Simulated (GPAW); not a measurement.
Crystal: GaGe3.

```
Ge Ga
1.0
     4.27847    0.00000    0.00000
     0.00000    4.27847    0.00000
     0.00000    0.00000    4.27847
Ge Ga
3 1
Direct
  0.50000 0.50000 0.00000
  0.50000 0.00000 0.50000
  0.00000 0.50000 0.50000
  0.00000 0.00000 0.00000
```

The cell comes from a database or a generator and needn't be the stable form of this composition.

```yaml
Program: GPAW 26.7.0
Task: relaxation of cell and atoms
Functional: PBEsol
Dispersion: D4
Potentials_or_basis: PAW data sets generated in the run's folder for this functional
Cutoff: 600 eV
Basis: pw
k_mesh: 6 × 6 × 6
Occupations: fermi-dirac, width 0.05 eV
Spin: no spin polarisation
```

At the start: pressure -5.5 GPa; volume 19.58 Å³/atom.

Task: How do energy, volume and symmetry change on relaxing?

Result: Over 4 steps the energy falls by 31.1 meV/atom and the volume is 17.89 Å³/atom (-8.6 %); space group Pm-3m (No. 221, to 0.05 Å).

The path:
| step | energy change (eV) | largest force (eV/Å) | pressure (GPa) | volume (Å³) |
| --- | --- | --- | --- | --- |
| 1 | 0.0000 | 0.0000 | -5.48 | 78.32 |
| 2 | -0.0183 | 0.0000 | -5.13 | 77.76 |
| 3 | -0.1221 | 0.0000 | 0.83 | 70.69 |
| 4 | -0.1245 | 0.0000 | -0.08 | 71.56 |

Final structure:
```
Ge Ga
1.0
     4.15163    0.00000    0.00000
     0.00000    4.15163    0.00000
     0.00000    0.00000    4.15163
Ge Ga
3 1
Direct
  0.50000 0.50000 0.00000
  0.50000 0.00000 0.50000
  0.00000 0.50000 0.50000
  0.00000 0.00000 0.00000
```

Caveat: the real-space grid changes only in steps as the cell moves; pairwise dispersion overbinds metals, which lowers pressure and volume.

The PBEsol+D4 cell relaxation behind this (4 atoms in its input) took 67 s of wall time on one thread of Arm Neoverse V1. The host was shared with other jobs, which can slow a run.
